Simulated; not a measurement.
**AlGeF (triplet): correlated methods under varied settings at distance Al2–Ge3 = 2.143 Å**

What do other methods and options give for AlGeF (triplet) at this geometry, and how long do they take?

The runs use an electronic-structure code, Gaussian basis; the settings change from run to run.

36 further runs of the same task are left out: 11 for a known fault of the program, 18 that didn't finish, 7 set aside as unsound or not needed.

## Step 1: The system

The geometry derives from a PBE0/def2-TZVP stationary point (not a proven minimum). One bond is set to the value named and the two fragments are kept rigid. No spin-orbit coupling is included. The filled d shell of Ge may be among the frozen orbitals whatever the setting's name suggests; the logs give the count.

3 atoms, charge 0, spin multiplicity 3.

Atoms are counted from 1 here; the program's logs count them from 0.

Bond lengths: F1–Al2 1.648 Å, Al2–Ge3 2.143 Å. Angles: F1–Al2–Ge3 180.0°.

## Step 2: HF/def2-SVP

in.yaml

```yaml
crystal:
  periodic: [false, false, false]
  atoms:
    - {symbol: F, position_ang: [0.000000, 0.000000, -1.813133]}
    - {symbol: Al, position_ang: [0.000000, 0.000000, -0.164933]}
    - {symbol: Ge, position_ang: [0.000000, 0.000000, 1.978067]}
basis:
  gaussian: {orbitals: def2-SVP}
magnetization: {spin_polarized: true, initial_magnetization: 2}
hamiltonian: {xc: hf}
scf: {lower_state_search: off}
output: {orbitals: {seedname: orbitals}}
```

Command:

```bash
> dft run in.yaml --threads 1 --pin off --events-out ev --progress --plain --max-ram 2393MiB
```

The program printed:

```text
Functional definition: HF
  name "HF"
  cite "Fock, Z. Phys. 61, 126 (1930) doi:10.1007/BF01340294"
  parent pbe
  exchange = exact_x
  correlation = 0
these checks for a lower state are left out or cut short: stability, starts, cluster_reference, orbital_swaps, neighbouring_geometries, increment
599 factors; integrals over basis functions are off by at most 8.1e-4 eV
mean field evaluation 1: about -65749.4262 eV, gradient 2.0e1 eV
mean field evaluation 2: about -65749.5151 eV, gradient 2.0e1 eV
mean field evaluation 4: about -65751.3910 eV, gradient 1.8e0 eV
mean field evaluation 8: about -65751.4638 eV, gradient 3.4e-1 eV
mean field evaluation 16: about -65751.4695 eV, gradient 6.0e-6 eV
mean field -65751.46951086 eV, -2416.3219365772 hartree, gradient 6.0e-6 eV, S^2 2.023483; 0 other end points of the search recorded, 0 dependent functions left out
reference -65751.46951086 eV, -2416.3219365772 hartree; 28, 26 occupied and 36, 38 virtual orbitals, 599 factors
Total energy: -65751.46951086 eV, -2416.3219365772 hartree
Checks for a lower state left out: stability, starts, cluster_reference, orbital_swaps, neighbouring_geometries, increment
```

Run time: 0.66 s. Hardware: 1 thread of Intel Xeon Platinum 8488C, shared host.

From the report: ⟨S²⟩ of the determinant 2.023 (pure triplet: 2.00).

## Step 3: NEVPT2(2,6)/cc-pVDZ

in.yaml

```yaml
crystal:
  periodic: [false, false, false]
  atoms:
    - {symbol: F, position_ang: [0.000000, 0.000000, -1.813133]}
    - {symbol: Al, position_ang: [0.000000, 0.000000, -0.164933]}
    - {symbol: Ge, position_ang: [0.000000, 0.000000, 1.978067]}
basis:
  gaussian: {orbitals: cc-pVDZ}
magnetization: {spin_polarized: false, initial_magnetization: 2}
correlation: {method: sc_nevpt2, electrons: outside_noble_gas, active_space: {window: {electrons: 2, orbitals: 6}}}
```

The command is unchanged.

The program printed:

```text
Functional definition: HF
  name "HF"
  cite "Fock, Z. Phys. 61, 126 (1930) doi:10.1007/BF01340294"
  parent pbe
  exchange = exact_x
  correlation = 0
638 factors; integrals over basis functions are off by at most 9.4e-4 eV
mean field evaluation 1: about -65760.1785 eV, gradient 2.9e1 eV
mean field evaluation 2: about -65760.1840 eV, gradient 2.9e1 eV
mean field evaluation 4: about -65762.0986 eV, gradient 1.6e0 eV
mean field evaluation 8: about -65762.1373 eV, gradient 2.0e-3 eV
mean field -65762.13732293 eV, -2416.7139714401 hartree, gradient 3.8e-6 eV, S^2 2.000000; 0 other end points of the search recorded, 0 dependent functions left out
reference -65762.13732293 eV, -2416.7139714401 hartree; 28, 26 occupied and 31, 33 virtual orbitals, 638 factors
state -65762.29647811 eV, -2416.7198202851 hartree
state -65762.29647811 eV, -2416.7198202851 hartree; corrected -65770.20839769 eV, -2417.0105779667 hartree
Total energy: -65770.20839769 eV, -2417.0105779667 hartree
```

It took 4 s on 1 thread of Intel Xeon Platinum 8488C, shared host.

From the report: 10 determinants; active occupations 0.99, 0.99, 0.01, 0.01, 0.00, 0.00.

## Step 4: CCSD/cc-pVDZ

Changes to in.yaml since step 3:

```diff
@@ -9,2 +9,3 @@
 magnetization: {spin_polarized: false, initial_magnetization: 2}
-correlation: {method: sc_nevpt2, electrons: outside_noble_gas, active_space: {window: {electrons: 2, orbitals: 6}}}
+hamiltonian: {xc: {name: PBE0}, pseudopotentials: {relativity: scalar}}
+correlation: {method: ccsd, electrons: outside_noble_gas}
```

Launched as before.

The program printed:

```text
Functional definition: PBE0
  name "PBE0"
  cite "Adamo & Barone, J. Chem. Phys. 110, 6158 (1999) doi:10.1063/1.478522"
  cite "Perdew, Burke & Ernzerhof, Phys. Rev. Lett. 77, 3865 (1996) doi:10.1103/PhysRevLett.77.3865"
  parent pbe
  parameter a = 0.25
  parameter kappa = 0.804
  parameter beta = 0.06672455060314922
  exchange = (1 - a)*pbe_x(kappa = kappa, mu = beta*pi^2/3) + a*exact_x
  correlation = pbe_c(beta = beta)
638 factors; integrals over basis functions are off by at most 9.4e-4 eV
mean field evaluation 1: about -66295.2752 eV, gradient 3.3e1 eV
mean field evaluation 2: about -66295.3067 eV, gradient 3.3e1 eV
mean field evaluation 4: about -66297.0860 eV, gradient 3.0e0 eV
mean field evaluation 8: about -66297.1339 eV, gradient 2.7e-1 eV
mean field evaluation 16: about -66297.1343 eV, gradient 7.6e-6 eV
mean field -66297.13429022 eV, -2436.3747473539 hartree, gradient 7.4e-6 eV, S^2 2.000000; 0 other end points of the search recorded, 0 dependent functions left out
20 core orbitals not correlated: weight in the atoms' cores, before any rotation towards them, 0.999 or more for the frozen orbitals, at most 0.000 for the correlated occupied ones
reference -66240.42310324 eV, -2434.2906496727 hartree; 8, 6 occupied and 31, 33 virtual orbitals, 638 factors
second order -8.33314656 eV of doubles, -0.28174340 eV of singles
cycle   1  -8.48432795 eV  change    1.2e-1 eV  update   9.9e-2
cycle   2  -8.74123130 eV  change   -2.6e-1 eV  update   4.2e-2
cycle   3  -8.80995055 eV  change   -6.9e-2 eV  update   1.2e-2
cycle   4  -8.81297836 eV  change   -3.0e-3 eV  update   3.4e-3
cycle   5  -8.81224452 eV  change    7.3e-4 eV  update   1.2e-3
cycle   6  -8.81215965 eV  change    8.5e-5 eV  update   4.5e-4
cycle   7  -8.81202659 eV  change    1.3e-4 eV  update   2.1e-4
cycle   8  -8.81197606 eV  change    5.1e-5 eV  update   9.0e-5
cycle   9  -8.81201216 eV  change   -3.6e-5 eV  update   3.7e-5
cycle  10  -8.81201669 eV  change   -4.5e-6 eV  update   1.3e-5
Total energy: -66249.23511994 eV, -2434.6144853132 hartree
Relativity: scalar
```

It took 3.3 s on 1 thread of Intel Xeon Platinum 8488C, shared host.

From the report: correlation -8.8120 eV; T1 0.015; largest double amplitude 0.07. The orbitals are Kohn-Sham ones, so correlation energy and T1 don't compare with those on Hartree-Fock orbitals.

## Step 5: NEVPT4(SD)(4,4)/STO-3G

in.yaml

```yaml
crystal:
  periodic: [false, false, false]
  atoms:
    - {symbol: F, position_ang: [0.000000, 0.000000, -1.813133]}
    - {symbol: Al, position_ang: [0.000000, 0.000000, -0.164933]}
    - {symbol: Ge, position_ang: [0.000000, 0.000000, 1.978067]}
basis:
  gaussian: {orbitals: STO-3G}
magnetization: {spin_polarized: false, initial_magnetization: 2}
correlation: {method: fic_nevpt4_sd, electrons: outside_noble_gas, active_space: {window: {electrons: 4, orbitals: 4}}}
scf: {lower_state_search: light}
```

Launched as before.

The program printed:

```text
Functional definition: HF
  name "HF"
  cite "Fock, Z. Phys. 61, 126 (1930) doi:10.1007/BF01340294"
  parent pbe
  exchange = exact_x
  correlation = 0
336 factors; integrals over basis functions are off by at most 9.0e-5 eV
mean field evaluation 1: about -64998.5341 eV, gradient 2.1e1 eV
mean field evaluation 2: about -64998.5512 eV, gradient 2.1e1 eV
mean field evaluation 4: about -65000.6263 eV, gradient 1.4e0 eV
mean field evaluation 8: about -65000.6391 eV, gradient 3.5e-2 eV
mean field -65000.63910517 eV, -2388.7294280993 hartree, gradient 1.9e-6 eV, S^2 2.000000; 0 other end points of the search recorded, 0 dependent functions left out
reference -65000.63910517 eV, -2388.7294280993 hartree; 28, 26 occupied and 4, 6 virtual orbitals, 336 factors
state -65000.88598158 eV, -2388.7385006400 hartree
state -65000.88598158 eV, -2388.7385006400 hartree; corrected -65002.66155788 eV, -2388.8037518657 hartree
Total energy: -65002.66155788 eV, -2388.8037518657 hartree
```

Wall time 1.1 s (1 thread of Intel Xeon Platinum 8488C, shared host).

From the report: 10 determinants; active occupations 1.97, 1.00, 1.00, 0.03.

## Step 6: CCSD(T) on ROHF/cc-pVDZ

in.yaml

```yaml
crystal:
  periodic: [false, false, false]
  atoms:
    - {symbol: F, position_ang: [0.000000, 0.000000, -1.813133]}
    - {symbol: Al, position_ang: [0.000000, 0.000000, -0.164933]}
    - {symbol: Ge, position_ang: [0.000000, 0.000000, 1.978067]}
basis:
  gaussian: {orbitals: cc-pVDZ}
magnetization: {spin_polarized: false, initial_magnetization: 2}
correlation: {method: ccsd_t, electrons: outside_noble_gas, diis_vectors: 2}
scf: {lower_state_search: light}
```

The command is unchanged.

The program printed:

```text
Functional definition: HF
  name "HF"
  cite "Fock, Z. Phys. 61, 126 (1930) doi:10.1007/BF01340294"
  parent pbe
  exchange = exact_x
  correlation = 0
638 factors; integrals over basis functions are off by at most 9.4e-4 eV
mean field evaluation 1: about -65760.1785 eV, gradient 2.9e1 eV
mean field evaluation 2: about -65760.1840 eV, gradient 2.9e1 eV
mean field evaluation 4: about -65762.0986 eV, gradient 1.6e0 eV
mean field evaluation 8: about -65762.1373 eV, gradient 2.0e-3 eV
mean field evaluation 16: about -65762.1274 eV, gradient 2.5e-1 eV
mean field evaluation 32: about -65760.2164 eV, gradient 3.1e-4 eV
mean field evaluation 64: about -65758.8437 eV, gradient 2.7e-2 eV
mean field -65762.13732293 eV, -2416.7139714401 hartree, gradient 3.8e-6 eV, S^2 2.000000; 2 other end points of the search recorded, 0 dependent functions left out
determinant -65762.13732293 eV, -2416.7139714401 hartree, with singles and doubles -65770.68432470 eV, -2417.0280679617 hartree
determinant -65760.21642096 eV, -2416.6433795947 hartree, with singles and doubles -65768.79285522 eV, -2416.9585577405 hartree
determinant -65758.84374318 eV, -2416.5929346167 hartree, with singles and doubles -65767.49358037 eV, -2416.9108102703 hartree
20 core orbitals not correlated: weight in the atoms' cores, before any rotation towards them, 1.000 or more for the frozen orbitals, at most 0.000 for the correlated occupied ones
reference -65762.13732293 eV, -2416.7139714401 hartree; 8, 6 occupied and 31, 33 virtual orbitals, 638 factors
second order -7.95855036 eV of doubles, -0.04537055 eV of singles
cycle   1  -8.54695124 eV  change    5.1e-5 eV  update   8.5e-4
cycle   2  -8.54678574 eV  change    1.7e-4 eV  update   5.6e-4
cycle   3  -8.54672467 eV  change    6.1e-5 eV  update   2.9e-4
cycle   4  -8.54681246 eV  change   -8.8e-5 eV  update   7.7e-5
cycle   5  -8.54692244 eV  change   -1.1e-4 eV  update   3.6e-5
cycle   6  -8.54694503 eV  change   -2.3e-5 eV  update   1.6e-5
cycle   7  -8.54695207 eV  change   -7.0e-6 eV  update   9.1e-6
perturbative correction -0.21644964 eV, -0.0079543776 hartree
Total energy: -65770.90072465 eV, -2417.0360205131 hartree
```

Run time: 4 s. Hardware: 1 thread of Intel Xeon Platinum 8488C, shared host.

From the report: correlation -8.7634 eV; T1 0.020; largest double amplitude 0.06.

(Part 1 of 2 ends here.)
